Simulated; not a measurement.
# ThGe: stress in a strained cell

Aim: deform ThGe (z strained by -4 % at fixed volume) and compute stress, forces and field gradients with LAPW, PAW and all-electron datasets made for the crystal.

Computed with an electronic-structure code (DFT PBE, scalar-relativistic, unless a step's input says otherwise).

**1. Starting point**

Symmetry: Fm-3m, No. 225, cubic system. Conventional cell: a = 6.046 Å, b = 6.046 Å, c = 6.046 Å, α = 90.00°, β = 90.00°, γ = 90.00°. Th (site symmetry m-3m) is surrounded by 6 Ge at 3.02 Å. Ge (site symmetry m-3m) is surrounded by 6 Th at 3.02 Å.

As a file:

```cif
data_structure
_symmetry_space_group_name_H-M 'P 1'
_symmetry_Int_Tables_number 1
_cell_length_a 4.2752
_cell_length_b 4.2752
_cell_length_c 4.2752
_cell_angle_alpha 60.000
_cell_angle_beta 60.000
_cell_angle_gamma 60.000
_cell_volume 55.25
loop_
_atom_site_label
_atom_site_type_symbol
_atom_site_fract_x
_atom_site_fract_y
_atom_site_fract_z
_atom_site_occupancy
Th1 Th 0.50000 0.50000 0.50000 1
Ge1 Ge 0.00000 0.00000 0.00000 1
```

Atoms are numbered in the order of the input: Th1, Ge2.

**2. The deformed structure**

Space group Fm-3m before, I4/mmm after.

**3. All-electron LAPW**

The input, input.yaml:

```yaml
crystal:
  lattice:
    - [0.0, 3.0853364553, 2.90208]
    - [3.0853364553, 0.0, 2.90208]
    - [3.0853364553, 3.0853364553, 0.0]
  atoms:
    - { symbol: Th, position: [0.5, 0.5, 0.5] }
    - { symbol: Ge, position: [0.0, 0.0, 0.0] }
kpoints:
  mp_grid: { grid: [10, 10, 10] }
scf:
  occupations: { method: fermi_dirac, width: 0.08 }
hamiltonian:
  xc: pbe
  pseudopotentials: { kind: all_electron, lapw: { basis_error: 0.001 } }
output:
  forces: true
  stress: true
  eigenvalues: true
```

Standard output, shortened:

```text
LAPW: plane waves up to 7.423 Å⁻¹, error target 1.0e-3 eV per atom; small_component_spin mean_spin; Ge in spheres of 1.435 Å, 22 of its electrons in bands, Dirac shells []; Th in spheres of 1.468 Å, 30 of its electrons in bands, Dirac shells []
[...]
Pseudopotentials: kind: all_electron
Pseudopotential: Th, LAPW, valence charge 30, Koelling and Harmon's equation, gaussian nucleus
Pseudopotential: Ge, LAPW, valence charge 22, Koelling and Harmon's equation, gaussian nucleus
Functional definition: PBE
[...]
Crystal: 2 atoms, lattice volume = 55.252 Å³
Basis set: ecut = 209.92870503561608 eV, 371 PW (Γ), exchange–correlation at level 2
Bands: 32, of which v1, the nominal top of the filled ones, is band 26 counted from 1 (25 counted from 0)
Symmetry: 16 space group operations
Space group: I4/mmm (ITA 139), of the structure as read, at distance tolerance 3.8e-5 Å
k-points: 102 of 1000
[...]
SCF iter   1: F=—  HF=-776420.690965 eV  |F-HF|=—  |Δ(HF+E_count)|=         —  Δρ=2.40e-2  dr2=6.62e-1  ethr=1.27e-3  ⟨swp⟩=2.0  Hψ=21285  notcnv=0
[...]
the basis was enlarged: its passes take 258.7 KiB over the memory plan, 1 of 1 planned eigensolver slots
[...]
SCF iter  10: F=-776420.561577 eV  HF=-776420.561577 eV  |F-HF|=7.22e-9  |Δ(HF+E_count)|=   1.86e-8  Δρ=5.52e-6  dr2=3.37e-8  ethr=3.46e-10  ⟨swp⟩=3.0  Hψ=9985  notcnv=0
[...]
SCF converged after 10 iterations
Free energy (F): -776420.561577 eV
[...]
E sigma→0 (E₀):  -776420.553750 eV
Entropy (-TS):   -0.015655 eV (-7.827 meV/atom)
Fermi energy:    15.842784 eV
[...]
--- Forces (eV/Å), atoms counted from 1 ---
  atom   1  Th    -0.00000000     0.00000000     0.00000000
  atom   2  Ge     0.00000000    -0.00000000     0.00000000
[...]
--- Stress (GPa, compression-positive) ---
       -1.752251       0.000000      -0.000000
        0.000000      -1.752251      -0.000000
       -0.000000      -0.000000      10.922534
  P = ⅓ Tr σ = 2.4727 GPa (24.727 kbar)
--- Band table (eV; the first three rows and the last of 102) ---
[...]
```

Run time: 24 s. Hardware: 1 thread, shared host.

Read from it: pressure 2.47 GPa; no gap.

**4. Frozen-core PAW**

Changes to input.yaml since step 3:

```diff
@@ -14,3 +14,3 @@
   xc: pbe
-  pseudopotentials: { kind: all_electron, lapw: { basis_error: 0.001 } }
+  pseudopotentials: { kind: paw }
 output:
@@ -19 +19,2 @@
   eigenvalues: true
+  efg: { contact_densities: true }
```

Standard output, shortened:

```text
Th: output.efg is read without spin–orbit coupling, which moves field gradients at and beside such atoms by some per cent and up to a factor of two; PAW files take it under magnetization.noncollinear and magnetization.spin_orbit
[...]
Pseudopotentials: kind: paw
Pseudopotential: Th, paw, valence charge 12, recommended cutoff 420 eV (normal)
Pseudopotential: Ge, paw, valence charge 14, recommended cutoff 420 eV (normal)
[... 1 set-up line as earlier in the session ...]
[...]
Crystal: 2 atoms, lattice volume = 55.252 Å³
Basis set: ecut = 420 eV, 1081 PW (Γ), exchange–correlation on 60×60×60 points (8 copies of the dense FFT grid, shifted against one another)
Bands: 17, of which v1, the nominal top of the filled ones, is band 13 counted from 1 (12 counted from 0)
[... 2 set-up lines as earlier in the session ...]
k-points: 102 of 1000
[...]
  atom   1  Th    -0.00000000    -0.00000000     0.00000000
  atom   2  Ge     0.00000000     0.00000000     0.00000000
[...]
--- Stress (GPa, compression-positive) ---
       -1.804097       0.000000      -0.000000
        0.000000      -1.804097      -0.000000
       -0.000000      -0.000000      10.856521
  P = ⅓ Tr σ = 2.4161 GPa (24.161 kbar)
--- PAW observables at the nuclei: V_zz in 10²¹ V/m², potentials from the cell's mean, atoms counted from 1 ---
  atom   1  Th V_zz =   -13.820624   η = 0.0000   by run symmetry: allowed
            electrostatic potential = -20417.070894 V   contact ρ = 31074732.534115 e/Å³
  atom   2  Ge V_zz =    -2.002431   η = 0.0000   by run symmetry: allowed
            electrostatic potential = -4328.874475 V   contact ρ = 210257.917296 e/Å³
--- Band table (eV; the first three rows and the last of 102) ---
  k-point 0: bands = ["-27.2982", "-11.1516", "-11.1245", "-11.1125", "-11.1125", "-11.0985", "-5.0174", "-4.9681", "-4.9681", "3.2564", "12.1844", "12.1844", "12.4024", "12.9118", "12.9118", "13.4316", "13.7258"]
[...]
```

Wall time 7 s (1 thread, shared host).

In short: pressure 2.42 GPa; no gap; Vzz Th1 -13.82 (η = 0.00), Ge2 -2.00 (η = 0.00) (10²¹ V/m²).

**5. Datasets made for this crystal**

Changes to input.yaml since step 4:

```diff
@@ -14,3 +14,3 @@
   xc: pbe
-  pseudopotentials: { kind: paw }
+  pseudopotentials: { kind: all_electron, datasets: crystal }
 output:
```

Standard output, shortened:

```text
[...]
Th: output.efg is read without spin–orbit coupling, which moves field gradients at and beside such atoms by some per cent and up to a factor of two; PAW files take it under magnetization.noncollinear and magnetization.spin_orbit
[...]
[... 1 set-up line as earlier in the session ...]
Pseudopotential: Th, paw, valence charge 12, recommended cutoff 280 eV (normal), Koelling and Harmon's equation, gaussian nucleus
Pseudopotential: Ge, paw, valence charge 14, recommended cutoff 280 eV (normal), Koelling and Harmon's equation, gaussian nucleus
[... 1 set-up line as earlier in the session ...]
[...]
Crystal: 2 atoms, lattice volume = 55.252 Å³
Basis set: ecut = 280 eV, 583 PW (Γ), exchange–correlation on 48×48×48 points (8 copies of the dense FFT grid, shifted against one another)
Bands: 17, of which v1, the nominal top of the filled ones, is band 13 counted from 1 (12 counted from 0)
[... 1 set-up line as earlier in the session ...]
[...]
  atom   1  Th     0.00000000    -0.00000000    -0.00000000
  atom   2  Ge     0.00000000     0.00000000     0.00000000
[...]
--- Stress (GPa, compression-positive) ---
       -1.755845       0.000000      -0.000000
        0.000000      -1.755845      -0.000000
       -0.000000      -0.000000      10.919864
  P = ⅓ Tr σ = 2.4694 GPa (24.694 kbar)
--- PAW observables at the nuclei: V_zz in 10²¹ V/m², potentials from the cell's mean, atoms counted from 1 ---
  atom   1  Th V_zz =   -13.938419   η = -0.0000   by run symmetry: allowed
            electrostatic potential = -20417.303048 V   contact ρ = 31047194.657616 e/Å³
  atom   2  Ge V_zz =    -1.985010   η = 0.0000   by run symmetry: allowed
            electrostatic potential = -4328.841506 V   contact ρ = 210327.979628 e/Å³
--- Band table (eV; the first three rows and the last of 102) ---
  k-point 0: bands = ["-23.5755", "-7.4475", "-7.4217", "-7.4090", "-7.4090", "-7.3959", "-1.3031", "-1.2518", "-1.2518", "6.9667", "15.8993", "15.8993", "16.1179", "16.6214", "16.6214", "17.1415"]
[...]
```

It took 20 s on 1 thread, shared host.

This run gives: pressure 2.47 GPa; no gap; Vzz Th1 -13.94 (η = 0.00), Ge2 -1.99 (η = 0.00) (10²¹ V/m²).

**6. Stress and forces compared**

Stress (GPa, compression positive):

```
          method     xx     yy     zz    yz    xz    xy
            LAPW  -1.75  -1.75  10.92  0.00  0.00  0.00
             PAW  -1.80  -1.80  10.86  0.00  0.00  0.00
crystal datasets  -1.76  -1.76  10.92  0.00  0.00  0.00
```

| method | pressure (GPa) | Vzz Th1 (10²¹ V/m²) | Vzz Ge2 (10²¹ V/m²) | SCF cycles, all passes | time |
| --- | --- | --- | --- | --- | --- |
| LAPW | 2.47 | – | – | 10 | 24 s |
| PAW | 2.42 | -13.82 | -2.00 | 6 | 7 s |
| crystal datasets | 2.47 | -13.94 | -1.99 | 10 | 20 s |

**7. Outcome**

| quantity | value |
| --- | --- |
| pressure | LAPW 2.47, PAW 2.42, crystal datasets 2.47 GPa |
| largest shear or deviatoric stress (LAPW) | 8.45 GPa |

What this shows: The largest part of the stress beyond the pressure is 8.45 GPa in size, in the zz component; the atoms are carried along and not relaxed. No run of the undeformed cell stands beside it, so the pressure holds what the given cell had before the change. PAW: stress within 0.07 GPa of LAPW. Crystal datasets: stress within 0.01 GPa of LAPW. Spin-orbit coupling is left out, though the cell holds Th; in elements this heavy it can shift bands and gaps by tenths of an eV.
